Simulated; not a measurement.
# BF₂H₃OSi: single points with varied inputs

Aim: run BF₂H₃OSi under a spread of inputs, and see what each costs and gives.

The runs use an electronic-structure code, Gaussian basis; the settings change from run to run.

## 1. The molecule

The geometry comes from an earlier relaxation with PBE0-D4 in a triple-zeta def2 set; it is a stationary point, not always the lowest conformer.

SMILES `B[Si](O)(F)F`, 8 atoms, charge 0, spin multiplicity 1.

Atoms are counted from 1 here; the program's logs count them from 0.

Bond lengths: B1–Si2 2.002 Å, B1–H6 1.193 Å, B1–H7 1.193 Å, Si2–O3 1.623 Å, Si2–F4 1.593 Å, Si2–F5 1.593 Å, O3–H8 0.959 Å. Angles: Si2–B1–H6 122.2°, Si2–B1–H7 119.5°, H6–B1–H7 118.3°, B1–Si2–O3 109.4°, B1–Si2–F4 108.9°, B1–Si2–F5 114.4°, O3–Si2–F4 111.1°, O3–Si2–F5 108.6°, F4–Si2–F5 104.4°, Si2–O3–H8 120.0°.

## 2. PBE/pcseg-2

Set apart from the defaults: coordinates scaled by 1.12, the search for lower states set to light.

Input file in.yaml:

```yaml
crystal:
  periodic: [false, false, false]
  atoms:
    - {symbol: B, position_ang: [-1.245099, 1.101140, 0.191726]}
    - {symbol: Si, position_ang: [0.407949, -0.299912, -0.383493]}
    - {symbol: O, position_ang: [0.917241, -1.262750, 1.071810]}
    - {symbol: F, position_ang: [-0.167930, -1.368090, -1.691053]}
    - {symbol: F, position_ang: [1.848114, 0.502086, -1.066718]}
    - {symbol: H, position_ang: [-1.219794, 2.399406, -0.122395]}
    - {symbol: H, position_ang: [-2.302809, 0.631289, 0.859922]}
    - {symbol: H, position_ang: [1.865593, -1.767119, 1.077595]}
basis:
  gaussian: {orbitals: pcseg-2}
hamiltonian: {xc: {name: PBE}}
scf: {lower_state_search: light}
output: {forces: true}
```

Started as:

```console
$ dft run in.yaml --threads 2 --pin off --events-out ev --progress --plain --max-ram 4352MiB
```

Output:

```text
Functional definition: PBE
  name "PBE"
  cite "Perdew, Burke & Ernzerhof, Phys. Rev. Lett. 77, 3865 (1996) doi:10.1103/PhysRevLett.77.3865"
  parent pbe
  parameter kappa = 0.804
  parameter beta = 0.06672455060314922
  exchange = pbe_x(kappa = kappa, mu = beta*pi^2/3)
  correlation = pbe_c(beta = beta)
1056 factors; their error is unknown
mean field evaluation 1: about -16067.8531 eV, gradient 7.6e1 eV
mean field evaluation 2: about -15976.3683 eV, gradient 1.9e2 eV
mean field evaluation 4: about -16076.7009 eV, gradient 1.5e1 eV
mean field evaluation 8: about -16077.0978 eV, gradient 3.2e-1 eV
mean field evaluation 16: about -16077.0248 eV, gradient 1.8e-3 eV
mean field -16077.02478381 eV, -590.8197634064 hartree, gradient 1.5e-5 eV, S^2 0.000000; 0 other end points of the search recorded, 0 dependent functions left out
the calculation of the forces begins
reference -16077.02483670 eV, -590.8197653499 hartree; 24, 24 occupied and 172, 172 virtual orbitals, 1056 factors
Total energy: -16077.02483670 eV, -590.8197653499 hartree
Atom 0 at    -1.245099     1.101140     0.191726 Å, force    -0.541278     0.321111     0.204418 eV/Å
Atom 1 at     0.407949    -0.299912    -0.383493 Å, force     1.480797    -1.237888    -0.530062 eV/Å
Atom 2 at     0.917241    -1.262750     1.071810 Å, force     1.812135     0.208580    -2.435766 eV/Å
Atom 3 at    -0.167930    -1.368090    -1.691053 Å, force     1.161650     2.108730     2.570888 eV/Å
Atom 4 at     1.848114     0.502086    -1.066718 Å, force    -2.854566    -1.598841     1.324191 eV/Å
Atom 5 at    -1.219794     2.399406    -0.122395 Å, force     0.114128    -2.330144     0.474975 eV/Å
Atom 6 at    -2.302809     0.631289     0.859922 Å, force     1.933798     0.696507    -1.180861 eV/Å
Atom 7 at     1.865593    -1.767119     1.077595 Å, force    -3.106665     1.831944    -0.427783 eV/Å
Dipole moment:    -0.127383     0.158410     0.351379 e Å
```

Run time: 2.2 s. Hardware: 2 threads of Arm Neoverse V2, shared host.

Largest force 3.632 eV/Å, dipole 1.95 D.

## 3. wB97X-V/def2-mTZVPP

This run has multiplicity 3, atoms shaken by 0.15 Å.

Input file in.yaml:

```yaml
crystal:
  periodic: [false, false, false]
  atoms:
    - {symbol: B, position_ang: [-0.980913, 0.856414, 0.113670]}
    - {symbol: Si, position_ang: [0.422216, -0.574244, -0.328591]}
    - {symbol: O, position_ang: [1.061896, -1.137494, 0.925509]}
    - {symbol: F, position_ang: [-0.012984, -1.019872, -1.572243]}
    - {symbol: F, position_ang: [1.792248, 0.285424, -1.011522]}
    - {symbol: H, position_ang: [-0.919055, 2.071199, -0.281714]}
    - {symbol: H, position_ang: [-1.865734, 0.436044, 0.804232]}
    - {symbol: H, position_ang: [1.970767, -1.579360, 1.072072]}
basis:
  gaussian: {orbitals: def2-mTZVPP}
magnetization: {spin_polarized: true, initial_magnetization: 2}
hamiltonian: {xc: {name: wB97X-V}}
output: {forces: true}
```

Same command.

Output, cut to the lines that bear on the results:

```text
Functional definition: wB97X-V
  name "wB97X-V"
  cite "Mardirossian & Head-Gordon, Phys. Chem. Chem. Phys. 16, 9904 (2014) doi:10.1039/C3CP54374A"
  cite "Becke, J. Chem. Phys. 107, 8554 (1997) doi:10.1063/1.475007"
  cite "Vydrov & Van Voorhis, J. Chem. Phys. 133, 244103 (2010) doi:10.1063/1.3521275"
[...]
      + integral(e_c_pw_opposite_spin*poly(b97_u_opposite, cos0, cos1)) + vv10(b, c)
1047 factors; their error is unknown
335 factors; integrals over basis functions are off by at most 7.1e-6 eV
[...]
mean field -16081.02929892 eV, -590.9669266222 hartree, gradient 7.9e-5 eV, S^2 2.003609; 0 other end points of the search recorded, 0 dependent functions left out
[...]
reference -16081.02929833 eV, -590.9669266006 hartree; 25, 23 occupied and 108, 110 virtual orbitals, 1047 factors
Total energy: -16081.02929833 eV, -590.9669266006 hartree
Atom 0 at    -0.980913     0.856414     0.113670 Å, force    -1.084002     3.138541    -0.063042 eV/Å
Atom 1 at     0.422216    -0.574244    -0.328591 Å, force     5.917408     9.155044     5.695369 eV/Å
Atom 2 at     1.061896    -1.137494     0.925509 Å, force     3.047987    -3.816461     3.850121 eV/Å
Atom 3 at    -0.012984    -1.019872    -1.572243 Å, force    -4.555235    -5.828268   -10.622948 eV/Å
Atom 4 at     1.792248     0.285424    -1.011522 Å, force    -1.924746    -0.850940     1.343766 eV/Å
Atom 5 at    -0.919055     2.071199    -0.281714 Å, force     0.639651    -1.879733     0.115347 eV/Å
Atom 6 at    -1.865734     0.436044     0.804232 Å, force     0.331522    -1.132806     0.250824 eV/Å
Atom 7 at     1.970767    -1.579360     1.072072 Å, force    -2.372586     1.214622    -0.569438 eV/Å
Dipole moment:     0.192256    -0.803712     0.298981 e Å
```

It took 13 s on 2 threads of Arm Neoverse V2, shared host; peak memory 0.56 GiB.

Largest force 12.945 eV/Å, dipole 4.22 D, ⟨S²⟩ 2.004.

## 4. CAM-B3LYP/STO-3G

Set apart from the defaults: density fitting with def2-universal-jkfit.

Input file in.yaml:

```yaml
crystal:
  periodic: [false, false, false]
  atoms:
    - {symbol: B, position_ang: [-1.111695, 0.983161, 0.171184]}
    - {symbol: Si, position_ang: [0.364240, -0.267778, -0.342404]}
    - {symbol: O, position_ang: [0.818965, -1.127456, 0.956973]}
    - {symbol: F, position_ang: [-0.149938, -1.221509, -1.509869]}
    - {symbol: F, position_ang: [1.650102, 0.448291, -0.952427]}
    - {symbol: H, position_ang: [-1.089102, 2.142327, -0.109281]}
    - {symbol: H, position_ang: [-2.056079, 0.563651, 0.767788]}
    - {symbol: H, position_ang: [1.665708, -1.577785, 0.962139]}
basis:
  gaussian: {orbitals: STO-3G, fitting: {mean_field: def2-universal-jkfit}}
hamiltonian: {xc: {name: CAM-B3LYP}}
output: {forces: true}
```

Same command.

Output, cut to the lines that bear on the results:

```text
Functional definition: CAM-B3LYP
  name "CAM-B3LYP"
  cite "Yanai, Tew & Handy, Chem. Phys. Lett. 393, 51 (2004) doi:10.1016/j.cplett.2004.06.011"
  cite "Iikura, Tsuneda, Yanai & Hirao, J. Chem. Phys. 115, 3540 (2001) doi:10.1063/1.1383587"
  cite "Becke, Phys. Rev. A 38, 3098 (1988) doi:10.1103/PhysRevA.38.3098"
  cite "Lee, Yang & Parr, Phys. Rev. B 37, 785 (1988) doi:10.1103/PhysRevB.37.785"
  cite "Vosko, Wilk & Nusair, Can. J. Phys. 58, 1200 (1980) doi:10.1139/p80-159"
[...]
  # Exact exchange under (alpha + beta erf(omega r))/r, Becke's under what is left of 1/r.
[...]
488 factors; integrals over basis functions are off by at most 7.5e-3 eV
488 factors; integrals over basis functions are off by at most 3.2e-7 eV
[...]
mean field -15872.10760802 eV, -583.2891960937 hartree, gradient 3.9e-5 eV, S^2 0.000000; 0 other end points of the search recorded, 0 dependent functions left out
[...]
reference -15872.10768701 eV, -583.2891989966 hartree; 24, 24 occupied and 8, 8 virtual orbitals, 488 factors
Total energy: -15872.10768701 eV, -583.2891989966 hartree
Atom 0 at    -1.111695     0.983161     0.171184 Å, force    -0.054066    -0.074790     0.275639 eV/Å
Atom 1 at     0.364240    -0.267778    -0.342404 Å, force    -1.050508     1.327828     0.256289 eV/Å
Atom 2 at     0.818965    -1.127456     0.956973 Å, force    -2.539893     0.467825     1.873296 eV/Å
Atom 3 at    -0.149938    -1.221509    -1.509869 Å, force    -0.422909    -0.977350    -1.024631 eV/Å
Atom 4 at     1.650102     0.448291    -0.952427 Å, force     1.183187     0.663747    -0.553658 eV/Å
Atom 5 at    -1.089102     2.142327    -0.109281 Å, force    -0.056759    -0.683177     0.142341 eV/Å
Atom 6 at    -2.056079     0.563651     0.767788 Å, force     0.493658     0.348095    -0.370721 eV/Å
Atom 7 at     1.665708    -1.577785     0.962139 Å, force     2.447289    -1.072179    -0.598555 eV/Å
Dipole moment:     0.108298     0.001105     0.035671 e Å
```

It took 0.65 s on 2 threads of Arm Neoverse V2, shared host.

Largest force 3.190 eV/Å, dipole 0.55 D.

## 5. B3LYP/def2-SVP

Options: atoms shaken by 0.08 Å, D3(BJ) with three-body dispersion.

Input file in.yaml:

```yaml
crystal:
  periodic: [false, false, false]
  atoms:
    - {symbol: B, position_ang: [-1.162366, 0.947044, 0.202495]}
    - {symbol: Si, position_ang: [0.404504, -0.322501, -0.383304]}
    - {symbol: O, position_ang: [0.821302, -1.175130, 0.984466]}
    - {symbol: F, position_ang: [-0.130308, -1.274799, -1.479387]}
    - {symbol: F, position_ang: [1.722419, 0.521609, -0.926469]}
    - {symbol: H, position_ang: [-1.113046, 2.164675, -0.180874]}
    - {symbol: H, position_ang: [-1.974632, 0.616309, 0.737233]}
    - {symbol: H, position_ang: [1.542072, -1.554416, 1.096495]}
basis:
  gaussian: {orbitals: def2-SVP}
hamiltonian: {xc: {name: B3LYP}, dispersion: d3bjatm}
```

The command is unchanged.

Output, cut to the lines that bear on the results:

```text
Functional definition: B3LYP
  name "B3LYP"
  cite "Stephens, Devlin, Chabalowski & Frisch, J. Phys. Chem. 98, 11623 (1994) doi:10.1021/j100096a001"
  cite "Becke, Phys. Rev. A 38, 3098 (1988) doi:10.1103/PhysRevA.38.3098"
  cite "Lee, Yang & Parr, Phys. Rev. B 37, 785 (1988) doi:10.1103/PhysRevB.37.785"
  cite "Vosko, Wilk & Nusair, Can. J. Phys. 58, 1200 (1980) doi:10.1139/p80-159"
[...]
963 factors; their error is unknown
[...]
mean field -16077.16039186 eV, -590.8247469101 hartree, gradient 2.7e-5 eV, S^2 0.000000; 0 other end points of the search recorded, 0 dependent functions left out
reference -16077.16061184 eV, -590.8247549943 hartree; 24, 24 occupied and 65, 65 virtual orbitals, 963 factors
Total energy: -16077.39456024 eV, -590.8333524394 hartree
```

Wall time 1.1 s (2 threads of Arm Neoverse V2, shared host).

## 6. CAM-B3LYP/aug-pcseg-2

This run has a grid of angular degree 23, D3(BJ) dispersion, the search for lower states set to light.

Input file in.yaml:

```yaml
crystal:
  periodic: [false, false, false]
  atoms:
    - {symbol: B, position_ang: [-1.111695, 0.983161, 0.171184]}
    - {symbol: Si, position_ang: [0.364240, -0.267778, -0.342404]}
    - {symbol: O, position_ang: [0.818965, -1.127456, 0.956973]}
    - {symbol: F, position_ang: [-0.149938, -1.221509, -1.509869]}
    - {symbol: F, position_ang: [1.650102, 0.448291, -0.952427]}
    - {symbol: H, position_ang: [-1.089102, 2.142327, -0.109281]}
    - {symbol: H, position_ang: [-2.056079, 0.563651, 0.767788]}
    - {symbol: H, position_ang: [1.665708, -1.577785, 0.962139]}
basis:
  gaussian: {orbitals: aug-pcseg-2, final_grid: {core_spheres: 8, valence_spheres: 7, degree: 23}}
hamiltonian: {xc: {name: CAM-B3LYP}, dispersion: d3bj}
scf: {lower_state_search: light}
output: {forces: true}
```

Same command.

Output, cut to the lines that bear on the results:

```text
Functional definition: CAM-B3LYP
  name "CAM-B3LYP"
  cite "Yanai, Tew & Handy, Chem. Phys. Lett. 393, 51 (2004) doi:10.1016/j.cplett.2004.06.011"
  cite "Iikura, Tsuneda, Yanai & Hirao, J. Chem. Phys. 115, 3540 (2001) doi:10.1063/1.1383587"
  cite "Becke, Phys. Rev. A 38, 3098 (1988) doi:10.1103/PhysRevA.38.3098"
  cite "Lee, Yang & Parr, Phys. Rev. B 37, 785 (1988) doi:10.1103/PhysRevB.37.785"
  cite "Vosko, Wilk & Nusair, Can. J. Phys. 58, 1200 (1980) doi:10.1139/p80-159"
[...]
  # Exact exchange under (alpha + beta erf(omega r))/r, Becke's under what is left of 1/r.
[...]
1312 factors; their error is unknown
587 factors; integrals over basis functions are off by at most 3.1e-5 eV
[...]
mean field -16089.89245073 eV, -591.2926414437 hartree, gradient 2.2e-5 eV, S^2 0.000000; 0 other end points of the search recorded, 0 dependent functions left out
[...]
reference -16089.89260978 eV, -591.2926472884 hartree; 24, 24 occupied and 279, 279 virtual orbitals, 1312 factors
Total energy: -16089.99873468 eV, -591.2965473066 hartree
Atom 0 at    -1.111695     0.983161     0.171184 Å, force    -0.072248     0.064079     0.009878 eV/Å
Atom 1 at     0.364240    -0.267778    -0.342404 Å, force    -0.097836     0.055675     0.040406 eV/Å
Atom 2 at     0.818965    -1.127456     0.956973 Å, force     0.081708     0.013441    -0.135457 eV/Å
Atom 3 at    -0.149938    -1.221509    -1.509869 Å, force     0.040188     0.018098     0.046470 eV/Å
Atom 4 at     1.650102     0.448291    -0.952427 Å, force    -0.041593    -0.037635     0.024148 eV/Å
Atom 5 at    -1.089102     2.142327    -0.109281 Å, force     0.002876    -0.153831     0.039113 eV/Å
Atom 6 at    -2.056079     0.563651     0.767788 Å, force     0.127406     0.051722    -0.079162 eV/Å
Atom 7 at     1.665708    -1.577785     0.962139 Å, force    -0.040502    -0.011549     0.054605 eV/Å
Dipole moment:     0.030635     0.032346     0.234859 e Å
```

Wall time 11 s (2 threads of Arm Neoverse V2, shared host); peak memory 1.3 GiB.

Largest force 0.159 eV/Å, dipole 1.15 D.

(Continued in part 2 of 2.)
